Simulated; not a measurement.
# Ir: magnetic states, part 2 of 4

The task, for Ir: make a base run at the listed cell, then find which magnetic order is lowest.

DFT r2SCAN, scalar-relativistic, plane waves, PAW. The steps go on from the part before.

## (5) Start: ferromagnetic

Input file input.yaml:

```yaml
crystal:
  lattice:
    - [12.23845525, 0.0, 0.0]
    - [0.0, 2.23343126, 0.0]
    - [0.0, 0.0, 7.1930008]
  atoms:
    - { symbol: Ir, position: [0.25, 0.0, 0.1639884], spin: 1.0 }
    - { symbol: Ir, position: [0.75, 0.0, 0.8360116], spin: 1.0 }
basis:
  ecutwfc: 500
kpoints:
  mp_grid: { grid: [4, 18, 6] }
hamiltonian:
  xc: r2scan
scf:
  occupations: { method: gaussian, width: 0.1 }
  lower_state_search: "off"
output:
  forces: true
  stress: true
  eigenvalues: true
  populations: true
  write_density: true
  write_potential: true
  elf: true
  volumetric_format: npy
magnetization:
  spin_polarized: true
```

Command:

```
$ dft run input.yaml --threads 1 --pin off --max-ram 2560MiB --backend cpu --events-out ev --progress --plain --runs-dir out
```

Standard output:

```text
Warning: RAYON_NUM_THREADS=1 ignored (pool sized by the plan → 1); use --threads N
Engine: dft, x86_64-unknown-linux-gnu
Pseudopotentials: kind: paw
Pseudopotential: Ir, paw, valence charge 17, recommended cutoff 500 eV (meta_gga), Ir.paw
Functional definition: r2SCAN
  parameter k0 = 0.174
  parameter k1 = 0.065
  parameter a1 = 4.9479
  exchange = r2scan_x(k0 = k0, k1 = k1, a1 = a1)
  correlation = r2scan_c
Crystal: 2 atoms, lattice volume = 196.612 Å³
Basis set: ecut = 500 eV, 4963 PW (Γ), exchange–correlation on 360×72×216 points (64 copies of the dense FFT grid, shifted against one another)
Bands: 22, of which v1, the nominal top of the filled ones, is band 17 counted from 1 (16 counted from 0)
Symmetry: 8 space group operations
Space group: Pmma (ITA 51), of the structure as read, at distance tolerance 5.8e-5 Å
Magnetic group: BNS 51.289 (UNI 387), of the structure as read, at distance tolerance 5.8e-5 Å
k-points: 120 of 432
Non-local potential: Ir, projectors of the file, l = 0: 3, l = 1: 2, l = 2: 2, l = 3: 1
PAW form: soft (Blöchl's): semilocal exchange-correlation on the pseudo side does not see the compensation charge
PAW frozen core: Ir, regenerated for the run's functional (the file was generated under x = pbe(κ = 0.804, μ = 0.2195149727645171), c = pbe(β = 0.06672455060314922))
PAW one-centre angular grid: Ir, 590 points (default); XC on 160 Gauss nodes
Initial density: superposition of atomic densities (neutral atoms: chi_scale 0, normalization atom)
Starting moments: Σ|m| = 2 μB on 2 of 2 sites
Initial wavefunctions: pseudopotential atomic-orbital guess
Functional: x = r2scan, c = r2scan; τ floored in thin density (d = 2e-4 eV/Å³)
SCF iter   1: F=-23888.682719 eV  HF=-23889.242624 eV  |F-HF|=5.60e-1  |Δ(HF+E_count)|=         —  Δρ=2.16e-2 (↑1.84e-2 ↓2.16e-2)  dr2=1.11e0  dr2_τ=7.10e-2  dr2_m=4.04e-1  M=1.107 μB ∫|m|=1.108 μB  β_m=0.30  ethr=3.10e-3  ⟨swp⟩=5.6  Hψ=24596  notcnv=0
preconditioner: auto → Resta (q_TF=auto, 2.036 Å⁻¹)  ε∞=4.1  [insulator: Δε(μ)=0.170 eV  Ē_g=6.332 eV  σ=0.100 eV  W_gap=0.77  n_scr=30 (ndim 8)  ℏωp=11.2 eV  f_vac=0.615  D(μ)=2.98/eV (n_scr^D=16)  ε∞_Penn≈4.1  vacuum switching on, ρ_ref=2.9e-3 e/Å³]
spin=Collinear: Resta preconditioning applied to the charge; magnetization (m = ρ↑ − ρ↓) channel mixes plain (no charge-response kernel on spin).
SCF iter   2: F=-23888.990188 eV  HF=-23889.086638 eV  |F-HF|=9.64e-2  |Δ(HF+E_count)|=   1.56e-1  Δρ=1.37e-2 (↑1.37e-2 ↓1.31e-2)  dr2=3.96e-1  dr2_τ=8.26e-3  dr2_m=2.03e-1  M=1.115 μB ∫|m|=1.117 μB  β_m=0.30  ethr=3.10e-3  ⟨swp⟩=1.9  Hψ=8707  notcnv=0  defer=240  κ⁻¹=1.0e0(r=1)
preconditioner: auto → LDOS  [metal: Δε(μ)=0.056 eV  Ē_g=6.223 eV  σ=0.100 eV  W_gap=0.30  n_scr=30 (ndim 8)  ℏωp=11.2 eV  f_vac=0.614  D(μ)=4.40/eV (n_scr^D=26)]
spin=Collinear: LDOS preconditioning applied to the charge; magnetization (m = ρ↑ − ρ↓) channel mixes plain (no charge-response kernel on spin).
SCF iter   3: F=-23889.138980 eV  HF=-23889.065914 eV  |F-HF|=7.31e-2  |Δ(HF+E_count)|=   2.07e-2  Δρ=9.10e-3 (↑9.10e-3 ↓6.55e-3)  dr2=4.54e-2  dr2_τ=4.99e-3  dr2_m=1.01e-1  M=1.127 μB ∫|m|=1.154 μB  β_m=0.30  ethr=1.17e-3  ⟨swp⟩=2.4  Hψ=8623  notcnv=0  defer=240  κ⁻¹=4.4e-3(r=2)
SCF iter   4: F=-23889.128407 eV  HF=-23889.120783 eV  |F-HF|=7.62e-3  |Δ(HF+E_count)|=   5.49e-2  Δρ=6.28e-3 (↑4.91e-3 ↓6.28e-3)  dr2=3.22e-2  dr2_τ=2.56e-3  dr2_m=5.00e-2  M=1.118 μB ∫|m|=1.138 μB  β_m=0.30  ethr=1.33e-4  ⟨swp⟩=2.2  Hψ=11857  notcnv=0  defer=237  κ⁻¹=5.8e-4(r=3)
SCF iter   5: F=-23889.148666 eV  HF=-23889.128984 eV  |F-HF|=1.97e-2  |Δ(HF+E_count)|=   8.20e-3  Δρ=4.10e-3 (↑3.86e-3 ↓4.10e-3)  dr2=5.19e-3  dr2_τ=9.76e-4  dr2_m=2.66e-2  M=1.136 μB ∫|m|=1.171 μB  β_m=1.00  ethr=9.47e-5  ⟨swp⟩=2.3  Hψ=9758  notcnv=0  defer=237  κ⁻¹=1.9e-4(r=4)
SCF iter   6: F=-23889.152747 eV  HF=-23889.152502 eV  |F-HF|=2.45e-4  |Δ(HF+E_count)|=   2.35e-2  Δρ=5.48e-4 (↑5.07e-4 ↓5.48e-4)  dr2=7.47e-5  dr2_τ=6.41e-5  dr2_m=4.48e-4  M=1.168 μB ∫|m|=1.213 μB  β_m=1.00  ethr=1.53e-5  ⟨swp⟩=2.0  Hψ=10722  notcnv=0  defer=237  κ⁻¹=1.6e-5(r=5)
SCF iter   7: F=-23889.153645 eV  HF=-23889.153540 eV  |F-HF|=1.05e-4  |Δ(HF+E_count)|=   1.04e-3  Δρ=4.96e-4 (↑4.96e-4 ↓4.90e-4)  dr2=1.42e-4  dr2_τ=4.76e-5  dr2_m=3.70e-4  M=1.212 μB ∫|m|=1.258 μB  β_m=1.00  ethr=2.20e-7  ⟨swp⟩=2.9  Hψ=11349  notcnv=0  defer=236  κ⁻¹=4.8e-6(r=6)
SCF iter   8: F=-23889.154581 eV  HF=-23889.154234 eV  |F-HF|=3.47e-4  |Δ(HF+E_count)|=   6.93e-4  Δρ=5.01e-4 (↑5.01e-4 ↓4.61e-4)  dr2=5.47e-6  dr2_τ=5.05e-5  dr2_m=4.14e-4  M=1.257 μB ∫|m|=1.303 μB  β_m=1.00  ethr=2.20e-7  ⟨swp⟩=2.3  Hψ=9541  notcnv=0  defer=236  κ⁻¹=2.1e-7(r=7)
SCF iter   9: F=-23889.155822 eV  HF=-23889.155177 eV  |F-HF|=6.45e-4  |Δ(HF+E_count)|=   9.43e-4  Δρ=6.60e-4 (↑6.60e-4 ↓5.81e-4)  dr2=1.06e-4  dr2_τ=8.33e-5  dr2_m=6.24e-4  M=1.316 μB ∫|m|=1.360 μB  β_m=1.00  ethr=1.61e-8  ⟨swp⟩=3.5  Hψ=12748  notcnv=0  defer=236  κ⁻¹=1.0e-7(r=8)
SCF iter  10: F=-23889.157482 eV  HF=-23889.156563 eV  |F-HF|=9.19e-4  |Δ(HF+E_count)|=   1.39e-3  Δρ=8.31e-4 (↑8.31e-4 ↓7.33e-4)  dr2=3.86e-4  dr2_τ=1.18e-4  dr2_m=8.49e-4  M=1.384 μB ∫|m|=1.427 μB  β_m=1.00  ethr=1.61e-8  ⟨swp⟩=3.8  Hψ=13826  notcnv=0  defer=236  κ⁻¹=1.3e-8(r=8)
SCF iter  11: F=-23889.159174 eV  HF=-23889.158321 eV  |F-HF|=8.54e-4  |Δ(HF+E_count)|=   1.76e-3  Δρ=9.34e-4 (↑9.34e-4 ↓8.15e-4)  dr2=8.01e-4  dr2_τ=1.23e-4  dr2_m=8.23e-4  M=1.451 μB ∫|m|=1.493 μB  β_m=1.00  ethr=1.61e-8  ⟨swp⟩=3.7  Hψ=14188  notcnv=0  defer=236  κ⁻¹=6.9e-8(r=8)
SCF iter  12: F=-23889.160033 eV  HF=-23889.160004 eV  |F-HF|=2.96e-5  |Δ(HF+E_count)|=   1.68e-3  Δρ=9.79e-4 (↑9.79e-4 ↓9.10e-4)  dr2=1.70e-3  dr2_τ=9.38e-5  dr2_m=4.69e-4  M=1.500 μB ∫|m|=1.543 μB  β_m=1.00  ethr=1.61e-8  ⟨swp⟩=3.8  Hψ=14582  notcnv=0  defer=227  κ⁻¹=1.1e-7(r=8)
SCF iter  13: F=-23889.160266 eV  HF=-23889.160908 eV  |F-HF|=6.42e-4  |Δ(HF+E_count)|=   9.04e-4  Δρ=9.60e-4 (↑9.60e-4 ↓9.08e-4)  dr2=2.13e-3  dr2_τ=5.74e-5  dr2_m=1.39e-4  M=1.525 μB ∫|m|=1.570 μB  β_m=1.00  ethr=1.61e-8  ⟨swp⟩=3.5  Hψ=12797  notcnv=0  defer=227  κ⁻¹=6.0e-7(r=8)
SCF iter  14: F=-23889.160227 eV  HF=-23889.161366 eV  |F-HF|=1.14e-3  |Δ(HF+E_count)|=   4.59e-4  Δρ=9.84e-4 (↑9.84e-4 ↓9.48e-4)  dr2=2.45e-3  dr2_τ=5.07e-5  dr2_m=3.00e-5  M=1.535 μB ∫|m|=1.581 μB  β_m=1.20  ethr=1.61e-8  ⟨swp⟩=2.9  Hψ=10449  notcnv=0  defer=227
Mixer restart at iter 14: flushing history
spin-set hold released at iteration 14 (site moments contracting): the magnetisation degrees of freedom join the quasi-Newton model from the next iteration; the mixer history was flushed
SCF iter  15: F=-23889.160611 eV  HF=-23889.160938 eV  |F-HF|=3.26e-4  |Δ(HF+E_count)|=   4.29e-4  Δρ=6.34e-4 (↑6.34e-4 ↓6.07e-4)  dr2=9.68e-4  dr2_τ=1.92e-5  dr2_m=4.59e-7  M=1.538 μB ∫|m|=1.584 μB  β_m=1.20  ethr=1.61e-8  ⟨swp⟩=3.0  Hψ=11508  notcnv=0  defer=227  κ⁻¹=1.0e0(r=1)
SCF iter  16: F=-23889.160820 eV  HF=-23889.160800 eV  |F-HF|=2.02e-5  |Δ(HF+E_count)|=   1.38e-4  Δρ=1.13e-4 (↑7.82e-5 ↓1.13e-4)  dr2=2.36e-5  dr2_τ=1.60e-6  dr2_m=3.16e-6  M=1.535 μB ∫|m|=1.581 μB  β_m=1.20  ethr=1.61e-8  ⟨swp⟩=3.1  Hψ=11543  notcnv=0  defer=227  κ⁻¹=1.7e-2(r=2)
SCF iter  17: F=-23889.160826 eV  HF=-23889.160821 eV  |F-HF|=5.18e-6  |Δ(HF+E_count)|=   2.08e-5  Δρ=3.63e-5 (↑3.63e-5 ↓3.55e-5)  dr2=5.49e-6  dr2_τ=1.15e-7  dr2_m=2.23e-8  M=1.533 μB ∫|m|=1.579 μB  β_m=1.20  ethr=1.61e-8  ⟨swp⟩=2.0  Hψ=9109  notcnv=0  defer=227  κ⁻¹=3.3e-3(r=3)
SCF iter  18: F=-23889.160827 eV  HF=-23889.160825 eV  |F-HF|=2.24e-6  |Δ(HF+E_count)|=   4.27e-6  Δρ=1.52e-5 (↑1.52e-5 ↓1.35e-5)  dr2=9.54e-7  dr2_τ=3.57e-8  dr2_m=7.48e-8  M=1.533 μB ∫|m|=1.579 μB  β_m=1.20  ethr=1.61e-8  ⟨swp⟩=2.5  Hψ=7823  notcnv=0  defer=227  κ⁻¹=5.8e-4(r=4)
SCF iter  19: F=-23889.160828 eV  HF=-23889.160827 eV  |F-HF|=5.56e-7  |Δ(HF+E_count)|=   2.18e-6  Δρ=5.97e-6 (↑5.97e-6 ↓5.38e-6)  dr2=1.16e-7  dr2_τ=3.75e-9  dr2_m=4.03e-9  M=1.533 μB ∫|m|=1.579 μB  β_m=1.20  ethr=2.81e-9  ⟨swp⟩=2.0  Hψ=7069  notcnv=0  defer=227  κ⁻¹=7.9e-5(r=5)
SCF iter  20: F=-23889.160828 eV  HF=-23889.160828 eV  |F-HF|=1.98e-7  |Δ(HF+E_count)|=   4.24e-7  Δρ=3.43e-6 (↑3.37e-6 ↓3.43e-6)  dr2=3.80e-8  dr2_τ=1.45e-9  dr2_m=4.86e-11  M=1.533 μB ∫|m|=1.579 μB  ethr=2.94e-10  ⟨swp⟩=11.8  Hψ=34007  notcnv=0
SCF 1 converged in 20 iterations: F = -23889.160828 eV  dr2 = 3.80e-8
WARN: The output density's exchange-correlation potential varies sharply where the density is thin. Do not read a vacuum level from v_tot or v_xc, or from such a field of the output density. On a cell that repeats whose density bears no net charge and no dipole along the vacuum's axis use v_es (v_loc + v_h of the components); under efield.dipole_correction with no amplitude use v_es + v_field, which holds any external_charges[].barrier, or the levels of the report's work_function block, which leave it out; under a non-zero efield.amplitude the vacuum is tilted and has no level; on a cell that repeats and bears such a dipole with no correction it is tilted too, and efield.dipole_correction with no amplitude gives each side of its ramp a level where efield: is served; in a cell that repeats whose density bears a net charge (total_charge, or a fill off its count) it is curved and has none; of a slab under crystal.periodic whose density bears no net charge use v_es, which has a level on each side, short of where the two are joined; of another it falls or rises all the way out and has none; of a slab beside external_charges read slab_vacuum_level instead, which it has where they leave it neutral. The grid or the basis barely resolves most such structure, and the values can differ between equally converged runs; as a rule a tighter scf.convergence.dr2_threshold does not remove it. Where the density itself ripples (under the LDA too) a higher basis.ecutwfc lessens it. The files hold the spikes' plane waves up to the density's cutoff. Files: v_tot_of_output_density and the like, and their columns of v_z.tsv (output.write_potential); v_xc_of_output_density and the like, and their columns of v_comp_z.tsv (output.write_potential_components). Measured: with its Gaussian average of σ = 0.25 Å subtracted twice, the exchange-correlation potential is over 0.1 eV at 17496 of the grid points where the equally averaged density (valence and model cores) is under 1e-3 e/Å³, and 2.96 eV at the most among them, at an averaged density of 8.2e-5 e/Å³. The input density's (outcome.potential() and, of a run that writes arrays, v_tot and v_xc) is over 0.1 eV, so measured, at 17396 points of its own thin density, 3.11 eV at the most. See output.write_potential in the manual, Limitations
this state was not tested for a lower state beside it, because the mixer in use, unlike msr1, does not test its closes by its own steps (another_mixer; see scf.mixing.algorithm and scf.lower_state_search)
SCF converged after 20 iterations
Magnetization: 1.5334 μB (17.7667 up, 16.2333 down)
Absolute magnetization: 1.5792 μB (∫|ρ↑−ρ↓|, with the PAW one-centre terms)
Spin contamination: 0.0031 ħ² per cell (⟨S²⟩ above its minimum at these occupations)
Per-site moments (μB) at R_I (Å): [(0.5476999686624943, 0.9212903947500001), (0.5476999686624942, 0.9212903947500001)]
Free energy (F): -23889.160828 eV
Harris-Foulkes:  -23889.160828 eV  (|F-HF|=1.98e-7)
Internal energy: -23889.153930 eV  (E = F + TS)
E sigma→0 (E₀):  -23889.157379 eV
Entropy (-TS):   -0.006898 eV (-3.449 meV/atom)
Fermi energy:    -1.375199 eV
--- Per-component energies (eV) ---
  E_band       = -1067.239880
  E_kinetic    = 1239.873361
  E_local      = -8637.317302  (includes V_loc(G=0)·N_el)
  E_nonlocal   = 157.087581
  E_hartree    = 3635.083891
  E_xc         = -502.043754
  E_vxc        = -656.391132  (∫ρ·V_xc dr)
  E_paw        = -18502.025491  (= ΣΔE_a)
  E_vpaw       = -483.422007  (= ΣTr[D̂ρ^β])
  E_aug_tail   = -0.000029  (compensation charges beyond the density's cutoff)
  E_vtau       = 42.761624  (kinetic-family band-sum trace: ∫τ·v_τ [+ j·A + Jᵃ·Aᵃ] dr)
  E_ewald      = -1279.178398
  E_core_change = -0.633787  (= ΣΔE_core)
  E_smearing   = -0.006898  (= −TS)
  E_closure    = 0.000000  (closes the sum)
  Σ components = -23889.160828   (vs F -23889.160828, Δ=0.00e0)
--- Forces (eV/Å), atoms counted from 1 ---
  atom   1  Ir     0.00000000     0.00000000    -0.00177043
  atom   2  Ir     0.00000000     0.00000000     0.00177043
  max |Σ_I F_I| component: 2.17e-19 eV/Å
--- Stress (GPa, compression-positive) ---
       -0.029664       0.000000       0.000000
        0.000000       2.790879       0.000000
        0.000000       0.000000      -0.016064
  P = ⅓ Tr σ = 0.9151 GPa (9.151 kbar)
--- Band table (eV; the first three rows and the last of 240) ---
  k-point 0 ↑: bands = ["-95.4813", "-95.4813", "-51.5882", "-51.5882", "-51.5882", "-51.5882", "-50.8839", "-50.8839", "-9.4226", "-9.4224", "-4.1410", "-4.0912", "-3.7249", "-3.7220", "-3.7203", "-3.7173", "0.8659", "0.8659", "0.8659", "0.8659", "1.3017", "1.8002"]
  k-point 1 ↑: bands = ["-95.4813", "-95.4813", "-51.5882", "-51.5882", "-51.5882", "-51.5882", "-50.8839", "-50.8839", "-9.4226", "-9.4224", "-4.1355", "-4.0883", "-3.7238", "-3.7221", "-3.7192", "-3.7181", "0.8659", "0.8659", "0.8659", "0.8659", "1.3334", "1.6907"]
  k-point 2 ↑: bands = ["-95.4813", "-95.4813", "-51.5882", "-51.5882", "-51.5882", "-51.5882", "-50.8839", "-50.8839", "-9.4226", "-9.4223", "-4.1240", "-4.0831", "-3.7222", "-3.7216", "-3.7197", "-3.7169", "0.8659", "0.8659", "0.8659", "0.8659", "1.4068", "1.4998"]
  k-point 119 ↓: bands = ["-94.7772", "-94.7772", "-53.2667", "-53.2667", "-50.6173", "-50.6173", "-50.6172", "-50.6172", "-6.3622", "-6.3622", "-6.3617", "-6.3617", "-1.0024", "-1.0024", "-1.0006", "-1.0006", "0.2114", "0.2114", "4.6184", "4.6184", "9.4966", "9.4966"]
--- Löwdin populations: 2 sites ---
  site symbol       q [e]    m [muB]
     0     Ir     16.9472     0.7706
     1     Ir     16.9472     0.7706
  spilling = 0.003105 (of n_electrons = 34.000000)
```

It took 3.3 min on 1 thread of Intel Xeon at 2.70GHz, shared host; peak memory 1.4 GiB.

Per atom:

| atom | moment in the atom's sphere (μB) | Löwdin electrons |
| --- | --- | --- |
| Ir1 | 0.55 | 16.95 |
| Ir2 | 0.55 | 16.95 |

Density in a lattice plane of the grid's cell (edges 12.24 and 7.19 Å, at 0.000 of the third edge), which holds Ir.

Ten even steps from '0' (0.00 e/Å³) to '9' (8.98 e/Å³):
```
000000000000000002520000
000000000000000007970000
000000000000000002520000
000000000000000000000000
000000000000000000000000
000000000000000000000000
000000000000000000000000
000000000000000000000000
000002520000000000000000
000007970000000000000000
000002520000000000000000
000000000000000000000000
```
Columns run along the first of these edges and rows up along the second, over one cell in 24 and 12 even steps from the bottom left corner. Atoms in the plane (fractional): Ir at (0.25, 0.16), Ir at (0.75, 0.84).

ELF in the same plane.

Ten even steps from ' ' (0.00) to '@' (0.69):
```
      ..::------::..        ::==++%%@@%%++==::  
          ......            ::==++@@==@@++==::  
                            ::==++%%@@%%++==::  
                            ..::==========::..  
                              ..::------::..    
          ......                  ......        
      ..::------::..                            
    ..::==========::..                          
    ::==++%%@@%%++==::                          
    ::==++@@==@@++==::            ......        
    ::==++%%@@%%++==::        ..::------::..    
    ..--==========--..      ..--==========--..  
```
Columns run along the first of these edges and rows up along the second, over one cell in 24 and 12 even steps from the bottom left corner. Atoms in the plane (fractional): Ir at (0.25, 0.16), Ir at (0.75, 0.84).

Both are smooth fields of the valence electrons: close to the nuclei they are not physical.

Spin density (up less down) in a lattice plane of the grid's cell (edges 12.24 and 7.19 Å, at 0.000 of the third edge), which holds Ir.

Values in e/Å³, 8 rows by 12 columns:
```
0.00 0.00 0.00 0.00 0.00 0.00 0.00 0.00 0.10 0.25 0.10 0.00
0.00 0.00 0.00 0.00 0.00 0.00 0.00 0.00 0.06 0.33 0.06 0.00
0.00 0.00 0.00 0.00 0.00 0.00 0.00 0.00 0.00 0.02 0.00 0.00
0.00 0.00 0.00 0.00 0.00 0.00 0.00 0.00 0.00 0.00 0.00 0.00
0.00 0.00 0.00 0.02 0.00 0.00 0.00 0.00 0.00 0.00 0.00 0.00
0.00 0.00 0.06 0.33 0.06 0.00 0.00 0.00 0.00 0.00 0.00 0.00
0.00 0.00 0.10 0.25 0.10 0.00 0.00 0.00 0.00 0.00 0.00 0.00
0.00 0.00 0.01 0.06 0.01 0.00 0.00 0.00 0.01 0.06 0.01 0.00
```
Columns run along the first of these edges and rows up along the second, over one cell in 12 and 8 even steps from the bottom left corner. Atoms in the plane (fractional): Ir at (0.25, 0.16), Ir at (0.75, 0.84).

Result: -11944.5787 eV/atom at zero smearing, pressure 0.92 GPa and no gap on the mesh. Site moments in spheres: Ir +0.55 (×2) μB; cell moment 1.53 μB. The log warns that the state wasn't tested for a lower one.

(Continued in part 3 of 4.)
